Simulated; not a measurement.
**Na2AlHgCl6: single points about a listed cell**

How do energy, forces, pressure and gap of Na2AlHgCl6 change under distortions that keep the symmetry? Each case is one self-consistent run.

Computed with an electronic-structure code (DFT PBE, scalar-relativistic, plane waves, PAW, unless a step's input says otherwise).

1 further run of the same task is left out (it didn't finish).

### 1 The starting structure

Symmetry: Fm-3m, No. 225, cubic system. Conventional cell: a = 10.376 Å, b = 10.376 Å, c = 10.376 Å, α = 90.00°, β = 90.00°, γ = 90.00°. Na (site symmetry -43m) is surrounded by 12 Cl at 3.68 Å. Al (site symmetry m-3m) has 6 Cl at 2.35 Å as nearest neighbours. Hg (site symmetry m-3m) is surrounded by 6 Cl at 2.84 Å. Cl (site symmetry 4mm) has 1 Al at 2.35 Å and 1 Hg at 2.84 Å as nearest neighbours.

As a file:

```cif
data_structure
_symmetry_space_group_name_H-M 'P 1'
_symmetry_Int_Tables_number 1
_cell_length_a 7.3369
_cell_length_b 7.3369
_cell_length_c 7.3369
_cell_angle_alpha 60.000
_cell_angle_beta 60.000
_cell_angle_gamma 60.000
_cell_volume 279.27
loop_
_atom_site_label
_atom_site_type_symbol
_atom_site_fract_x
_atom_site_fract_y
_atom_site_fract_z
_atom_site_occupancy
Na1 Na 0.75000 0.75000 0.75000 1
Na2 Na 0.25000 0.25000 0.25000 1
Al1 Al 0.00000 0.00000 0.00000 1
Hg1 Hg 0.50000 0.50000 0.50000 1
Cl1 Cl 0.77379 0.22621 0.22621 1
Cl2 Cl 0.22621 0.22621 0.77379 1
Cl3 Cl 0.22621 0.77379 0.77379 1
Cl4 Cl 0.22621 0.77379 0.22621 1
Cl5 Cl 0.77379 0.22621 0.77379 1
Cl6 Cl 0.77379 0.77379 0.22621 1
```

The structure comes from the Materials Project (structure only).

### 2 A distortion that keeps the symmetry

Against the listed cell: strain xx, yy, zz, yz, xz, xy = -0.9, -0.9, -0.9, +0.0, +0.0, +0.0 %; atoms moved by 0.15 Å root mean square, at most 0.19 Å.

input.yaml reads:

```yaml
crystal:
  lattice:
    - [0.0, 5.1395401174, 5.1395401174]
    - [5.1395401174, 0.0, 5.1395401174]
    - [5.1395401174, 5.1395401174, 0.0]
  atoms:
    - { symbol: Na, position: [0.75, 0.75, 0.75] }
    - { symbol: Na, position: [0.25, 0.25, 0.25] }
    - { symbol: Al, position: [0.0, 0.0, 0.0] }
    - { symbol: Hg, position: [0.5, 0.5, 0.5] }
    - { symbol: Cl, position: [0.7924571955, 0.2075428045, 0.2075428045] }
    - { symbol: Cl, position: [0.2075428045, 0.2075428045, 0.7924571955] }
    - { symbol: Cl, position: [0.2075428045, 0.7924571955, 0.7924571955] }
    - { symbol: Cl, position: [0.2075428045, 0.7924571955, 0.2075428045] }
    - { symbol: Cl, position: [0.7924571955, 0.2075428045, 0.7924571955] }
    - { symbol: Cl, position: [0.7924571955, 0.7924571955, 0.2075428045] }
basis:
  ecutwfc: 420
kpoints:
  mp_grid: { grid: [6, 6, 6] }
hamiltonian:
  xc: pbe
scf:
  occupations: { method: gaussian, width: 0.1 }
output:
  forces: true
  stress: true
  eigenvalues: true
  populations: true
```

On the command line:

```sh
$ dft run input.yaml --threads 2 --pin off --max-ram 2662MiB --backend cpu --events-out ev --progress --plain --runs-dir out
```

The program printed (excerpt; [...] marks lines left out):

```text
Warning: RAYON_NUM_THREADS=2 ignored (pool sized by the plan → 2); use --threads N
[...]
Pseudopotentials: kind: paw
Pseudopotential: Na, paw, valence charge 9, recommended cutoff 420 eV (normal), Na.paw
Pseudopotential: Al, paw, valence charge 3, recommended cutoff 420 eV (normal), Al.paw
Pseudopotential: Hg, paw, valence charge 20, recommended cutoff 420 eV (normal), Hg.paw
Pseudopotential: Cl, paw, valence charge 7, recommended cutoff 420 eV (normal), Cl.paw
Functional definition: PBE
[...]
Crystal: 10 atoms, lattice volume = 271.521 Å³
Basis set: ecut = 420 eV, 5209 PW (Γ), exchange–correlation on 100×100×100 points (8 copies of the dense FFT grid, shifted against one another)
Bands: 52, of which v1, the nominal top of the filled ones, is band 42 counted from 1 (41 counted from 0)
Symmetry: 48 space group operations
Space group: Fm-3m (ITA 225), of the structure as read, at distance tolerance 6.5e-5 Å
k-points: 16 of 216
[...]
SCF iter   1: F=—  HF=-23811.111201 eV  |F-HF|=—  |Δ(HF+E_count)|=         —  Δρ=2.09e-3  dr2=4.02e-2  ethr=1.77e-3  ⟨swp⟩=10.2  Hψ=3760  notcnv=0
[...]
SCF iter   8: F=-23811.097777 eV  HF=-23811.097777 eV  |F-HF|=1.77e-8  |Δ(HF+E_count)|=   3.87e-7  Δρ=3.12e-6  dr2=1.80e-8  ethr=1.20e-10  ⟨swp⟩=12.0  Hψ=3995  notcnv=0
[...]
SCF converged after 8 iterations
Free energy (F): -23811.097777 eV
[...]
E sigma→0 (E₀):  -23811.089355 eV
Entropy (-TS):   -0.016843 eV (-1.684 meV/atom)
Fermi energy:    3.095907 eV
[...]
--- Forces (eV/Å), atoms counted from 1 ---
  atom   1  Na    -0.00000000    -0.00000000     0.00000000
  atom   2  Na    -0.00000000    -0.00000000     0.00000000
  atom   3  Al     0.00000000    -0.00000000     0.00000000
  atom   4  Hg     0.00000000    -0.00000000     0.00000000
  atom   5  Cl     3.32411794    -0.00000000     0.00000000
  atom   6  Cl     0.00000000    -0.00000000     3.32411794
  atom   7  Cl    -3.32411794     0.00000000     0.00000000
  atom   8  Cl     0.00000000     3.32411794     0.00000000
[...]
--- Stress (GPa, compression-positive) ---
        6.485109      -0.000000      -0.000000
        0.000000       6.485109       0.000000
        0.000000      -0.000000       6.485109
  P = ⅓ Tr σ = 6.4851 GPa (64.851 kbar)
--- Band table (eV; the first three rows and the last of 16) ---
[...]
--- Löwdin populations: 10 sites ---
  site symbol       q [e]
     0     Na      8.2049
     1     Na      8.2049
     2     Al      2.2325
     3     Hg     19.3181
     4     Cl      7.4336
     5     Cl      7.4336
     6     Cl      7.4336
     7     Cl      7.4336
     8     Cl      7.4336
     9     Cl      7.4336
  spilling = 0.005277 (of n_electrons = 83.000000)
```

It took 19 s on 2 threads of an x86-64 CPU, shared host; peak memory 0.64 GiB.

By site:

| atom | Löwdin electrons |
| --- | --- |
| Na1 | 8.21 |
| Na2 | 8.21 |
| Al3 | 2.23 |
| Hg4 | 19.32 |
| Cl5 | 7.43 |
| Cl6 | 7.43 |
| Cl7 | 7.43 |
| Cl8 | 7.43 |
| Cl9 | 7.43 |
| Cl10 | 7.43 |

The Löwdin counts miss 0.44 of the 83 electrons, which the atomic orbitals do not span, so they are no charges.

### 3 A distortion that keeps the symmetry

Against the listed cell: strain xx, yy, zz, yz, xz, xy = +2.5, +2.5, +2.5, +0.0, +0.0, +0.0 %; atoms moved by 0.10 Å root mean square, at most 0.13 Å.

input.yaml reads:

```yaml
crystal:
  lattice:
    - [0.0, 5.3160876212, 5.3160876212]
    - [5.3160876212, 0.0, 5.3160876212]
    - [5.3160876212, 5.3160876212, 0.0]
  atoms:
    - { symbol: Na, position: [0.75, 0.75, 0.75] }
    - { symbol: Na, position: [0.25, 0.25, 0.25] }
    - { symbol: Al, position: [0.0, 0.0, 0.0] }
    - { symbol: Hg, position: [0.5, 0.5, 0.5] }
    - { symbol: Cl, position: [0.7862361303, 0.2137638697, 0.2137638697] }
    - { symbol: Cl, position: [0.2137638697, 0.2137638697, 0.7862361303] }
    - { symbol: Cl, position: [0.2137638697, 0.7862361303, 0.7862361303] }
    - { symbol: Cl, position: [0.2137638697, 0.7862361303, 0.2137638697] }
    - { symbol: Cl, position: [0.7862361303, 0.2137638697, 0.7862361303] }
    - { symbol: Cl, position: [0.7862361303, 0.7862361303, 0.2137638697] }
basis:
  ecutwfc: 420
kpoints:
  mp_grid: { grid: [6, 6, 6] }
hamiltonian:
  xc: pbe
scf:
  occupations: { method: gaussian, width: 0.1 }
output:
  forces: true
  stress: true
  eigenvalues: true
  populations: true
```

On the command line:

```sh
$ dft run input.yaml --threads 2 --pin off --max-ram 2662MiB --backend cpu --events-out ev --progress --plain --runs-dir out
```

The program printed (excerpt; [...] marks lines left out):

```text
Warning: RAYON_NUM_THREADS=2 ignored (pool sized by the plan → 2); use --threads N
[...]
[... 6 set-up lines as earlier in the session ...]
[...]
Crystal: 10 atoms, lattice volume = 300.474 Å³
Basis set: ecut = 420 eV, 5961 PW (Γ), exchange–correlation on 108×108×108 points (8 copies of the dense FFT grid, shifted against one another)
Bands: 52, of which v1, the nominal top of the filled ones, is band 42 counted from 1 (41 counted from 0)
[... 1 set-up line as earlier in the session ...]
[...]
  atom   2  Na     0.00000000     0.00000000    -0.00000000
  atom   3  Al    -0.00000000    -0.00000000     0.00000000
  atom   4  Hg     0.00000000    -0.00000000    -0.00000000
  atom   5  Cl     1.10772813    -0.00000000     0.00000000
  atom   6  Cl    -0.00000000     0.00000000     1.10772813
  atom   7  Cl    -1.10772813     0.00000000    -0.00000000
  atom   8  Cl     0.00000000     1.10772813    -0.00000000
[...]
--- Stress (GPa, compression-positive) ---
        0.464907      -0.000000       0.000000
       -0.000000       0.464907      -0.000000
       -0.000000       0.000000       0.464907
  P = ⅓ Tr σ = 0.4649 GPa (4.649 kbar)
--- Band table (eV; the first three rows and the last of 16) ---
[...]
--- Löwdin populations: 10 sites ---
  site symbol       q [e]
     0     Na      8.1875
     1     Na      8.1875
     2     Al      2.2452
     3     Hg     19.3175
     4     Cl      7.4478
     5     Cl      7.4478
     6     Cl      7.4478
     7     Cl      7.4478
     8     Cl      7.4478
     9     Cl      7.4478
  spilling = 0.004527 (of n_electrons = 83.000000)
```

Wall time 20 s (2 threads of an x86-64 CPU, shared host); peak memory 0.69 GiB.

Per atom:

| atom | Löwdin electrons |
| --- | --- |
| Na1 | 8.19 |
| Na2 | 8.19 |
| Al3 | 2.25 |
| Hg4 | 19.32 |
| Cl5 | 7.45 |
| Cl6 | 7.45 |
| Cl7 | 7.45 |
| Cl8 | 7.45 |
| Cl9 | 7.45 |
| Cl10 | 7.45 |

The Löwdin counts miss 0.38 of the 83 electrons, which the atomic orbitals do not span, so they are no charges.

### 4 Variant: starting moments, spin_polarized true

input.yaml reads:

```yaml
crystal:
  lattice:
    - [0.0, 5.3160876212, 5.3160876212]
    - [5.3160876212, 0.0, 5.3160876212]
    - [5.3160876212, 5.3160876212, 0.0]
  atoms:
    - { symbol: Na, position: [0.75, 0.75, 0.75], spin: 0.2 }
    - { symbol: Na, position: [0.25, 0.25, 0.25], spin: 0.2 }
    - { symbol: Al, position: [0.0, 0.0, 0.0], spin: 0.2 }
    - { symbol: Hg, position: [0.5, 0.5, 0.5], spin: 0.2 }
    - { symbol: Cl, position: [0.7862361303, 0.2137638697, 0.2137638697], spin: 0.2 }
    - { symbol: Cl, position: [0.2137638697, 0.2137638697, 0.7862361303], spin: 0.2 }
    - { symbol: Cl, position: [0.2137638697, 0.7862361303, 0.7862361303], spin: 0.2 }
    - { symbol: Cl, position: [0.2137638697, 0.7862361303, 0.2137638697], spin: 0.2 }
    - { symbol: Cl, position: [0.7862361303, 0.2137638697, 0.7862361303], spin: 0.2 }
    - { symbol: Cl, position: [0.7862361303, 0.7862361303, 0.2137638697], spin: 0.2 }
basis:
  ecutwfc: 420
kpoints:
  mp_grid: { grid: [6, 6, 6] }
hamiltonian:
  xc: pbe
scf:
  occupations: { method: gaussian, width: 0.1 }
output:
  forces: true
  eigenvalues: true
  stress: true
magnetization:
  spin_polarized: true
```

On the command line:

```sh
$ dft run input.yaml --threads 2 --pin off --max-ram 2662MiB --backend cpu --events-out ev --progress --plain --runs-dir out
```

The program printed (excerpt; [...] marks lines left out):

```text
Warning: RAYON_NUM_THREADS=2 ignored (pool sized by the plan → 2); use --threads N
[...]
[... 6 set-up lines as earlier in the session ...]
[...]
Crystal: 10 atoms, lattice volume = 300.474 Å³
Basis set: ecut = 420 eV, 5961 PW (Γ), exchange–correlation on 108×108×108 points (8 copies of the dense FFT grid, shifted against one another)
Bands: 53, of which v1, the nominal top of the filled ones, is band 42 counted from 1 (41 counted from 0)
[... 1 set-up line as earlier in the session ...]
Space group: Fm-3m (ITA 225), of the structure as read, at distance tolerance 6.7e-5 Å
Magnetic group: BNS 225.116 (UNI 1618), of the structure as read, at distance tolerance 6.7e-5 Å
k-points: 16 of 216
[...]
WARN: the starting moments were not kept: the SCF closed with an absolute magnetisation of 2.7e-5 μB, where they sum to 2 μB in size (10 sites). That is at most 0.1 of that sum. Measured as dr2_m measures the in/out step, that magnetisation stands 4.9e-11 eV from none, at or under the [...]
SCF converged after 17 iterations
Magnetization: -0.0000 μB (41.5000 up, 41.5000 down)
Absolute magnetization: 0.0000 μB (∫|ρ↑−ρ↓|, with the PAW one-centre terms)
Spin contamination: 0.0000 ħ² per cell (⟨S²⟩ above its minimum at these occupations)
[...]
Free energy (F): -23812.492359 eV
[...]
E sigma→0 (E₀):  -23812.483531 eV
Entropy (-TS):   -0.017656 eV (-1.766 meV/atom)
Fermi energy:    2.199084 eV
[...]
--- Forces (eV/Å), atoms counted from 1 ---
  atom   1  Na     0.00000000     0.00000000     0.00000000
  atom   2  Na    -0.00000000     0.00000000     0.00000000
  atom   3  Al     0.00000000    -0.00000000    -0.00000000
  atom   4  Hg     0.00000000     0.00000000    -0.00000000
  atom   5  Cl     1.10771600    -0.00000000    -0.00000000
  atom   6  Cl     0.00000000    -0.00000000     1.10771600
  atom   7  Cl    -1.10771600     0.00000000     0.00000000
  atom   8  Cl     0.00000000     1.10771600    -0.00000000
[...]
--- Stress (GPa, compression-positive) ---
        0.464872      -0.000000       0.000000
       -0.000000       0.464872       0.000000
       -0.000000      -0.000000       0.464872
  P = ⅓ Tr σ = 0.4649 GPa (4.649 kbar)
--- Band table (eV; the first three rows and the last of 32) ---
[...]
```

It took 52 s on 2 threads of an x86-64 CPU, shared host; peak memory 0.85 GiB.

| run | ending | energy change | pressure (GPa) | gap (eV) | force (eV/Å) | cycles | time |
| --- | --- | --- | --- | --- | --- | --- | --- |
| step 3 | converged | 0 | 0.5 | 0.00 | 1.11 | 8 | 20 s |
| variant | converged | 0.0 meV/atom | 0.5 | 0.00 | 1.11 | 17 | 52 s |

With the changed spin polarisation the energy stays within 0.5 meV/atom: no moment survives, so both runs end on the same non-magnetic state.

### 5 A distortion that keeps the symmetry

The change: strain xx, yy, zz, yz, xz, xy = -2.8, -2.8, -2.8, +0.0, +0.0, +0.0 %; atoms moved by 0.25 Å root mean square, at most 0.32 Å.

input.yaml reads:

```yaml
crystal:
  lattice:
    - [0.0, 5.0416426328, 5.0416426328]
    - [5.0416426328, 0.0, 5.0416426328]
    - [5.0416426328, 5.0416426328, 0.0]
  atoms:
    - { symbol: Na, position: [0.75, 0.75, 0.75] }
    - { symbol: Na, position: [0.25, 0.25, 0.25] }
    - { symbol: Al, position: [0.0, 0.0, 0.0] }
    - { symbol: Hg, position: [0.5, 0.5, 0.5] }
    - { symbol: Cl, position: [0.7426886741, 0.2573113259, 0.2573113259] }
    - { symbol: Cl, position: [0.2573113259, 0.2573113259, 0.7426886741] }
    - { symbol: Cl, position: [0.2573113259, 0.7426886741, 0.7426886741] }
    - { symbol: Cl, position: [0.2573113259, 0.7426886741, 0.2573113259] }
    - { symbol: Cl, position: [0.7426886741, 0.2573113259, 0.7426886741] }
    - { symbol: Cl, position: [0.7426886741, 0.7426886741, 0.2573113259] }
basis:
  ecutwfc: 420
kpoints:
  mp_grid: { grid: [6, 6, 6] }
hamiltonian:
  xc: pbe
scf:
  occupations: { method: gaussian, width: 0.1 }
output:
  forces: true
  stress: true
  eigenvalues: true
```

On the command line:

```sh
$ dft run input.yaml --threads 2 --pin off --max-ram 2662MiB --backend cpu --events-out ev --progress --plain --runs-dir out
```

The program printed (excerpt; [...] marks lines left out):

```text
Warning: RAYON_NUM_THREADS=2 ignored (pool sized by the plan → 2); use --threads N
[...]
[... 6 set-up lines as earlier in the session ...]
[...]
Crystal: 10 atoms, lattice volume = 256.299 Å³
Basis set: ecut = 420 eV, 5029 PW (Γ), exchange–correlation on 96×96×96 points (8 copies of the dense FFT grid, shifted against one another)
Bands: 52, of which v1, the nominal top of the filled ones, is band 42 counted from 1 (41 counted from 0)
[... 1 set-up line as earlier in the session ...]
Space group: Fm-3m (ITA 225), of the structure as read, at distance tolerance 6.4e-5 Å
[...]
SCF converged after 7 iterations
Free energy (F): -23810.457625 eV
[...]
E sigma→0 (E₀):  -23810.453043 eV
Entropy (-TS):   -0.009165 eV (-0.916 meV/atom)
Fermi energy:    5.406230 eV
[...]
--- Forces (eV/Å), atoms counted from 1 ---
  atom   1  Na     0.00000000     0.00000000     0.00000000
  atom   2  Na     0.00000000     0.00000000     0.00000000
  atom   3  Al    -0.00000000     0.00000000    -0.00000000
  atom   4  Hg     0.00000000    -0.00000000     0.00000000
  atom   5  Cl    -2.47530384    -0.00000000     0.00000000
  atom   6  Cl     0.00000000    -0.00000000    -2.47530384
  atom   7  Cl     2.47530384    -0.00000000     0.00000000
  atom   8  Cl     0.00000000    -2.47530384     0.00000000
[...]
--- Stress (GPa, compression-positive) ---
        4.093165       0.000000      -0.000000
       -0.000000       4.093165       0.000000
        0.000000      -0.000000       4.093165
  P = ⅓ Tr σ = 4.0932 GPa (40.932 kbar)
--- Band table (eV; the first three rows and the last of 16) ---
[...]
```

Run time: 13 s. Hardware: 2 threads of an x86-64 CPU, shared host; peak memory 0.64 GiB.

### 6 Summary of results

| step | case | energy (meV/atom) | pressure (GPa) | largest force (eV/Å) | gap on the mesh (eV) |
| --- | --- | --- | --- | --- | --- |
| 2 | a distortion that keeps the symmetry | +0.0 | 6.5 | 3.32 | 0.00 |
| 3 | a distortion that keeps the symmetry | -139.4 | 0.5 | 1.11 | 0.00 |
| 5 | a distortion that keeps the symmetry | +63.6 | 4.1 | 2.48 | 0.00 |

Energies are counted from step 2, with the smearing taken to zero. A gap of 0.00 means none on the mesh at this level.

**Reading.** Among the distorted cells of the listed formula and level the largest force, 3.32 eV/Å, comes in step 2, shared by 6 atoms. The distorted cells of the listed formula and level show no gap on the mesh. Spin-orbit coupling is left out for Hg. 
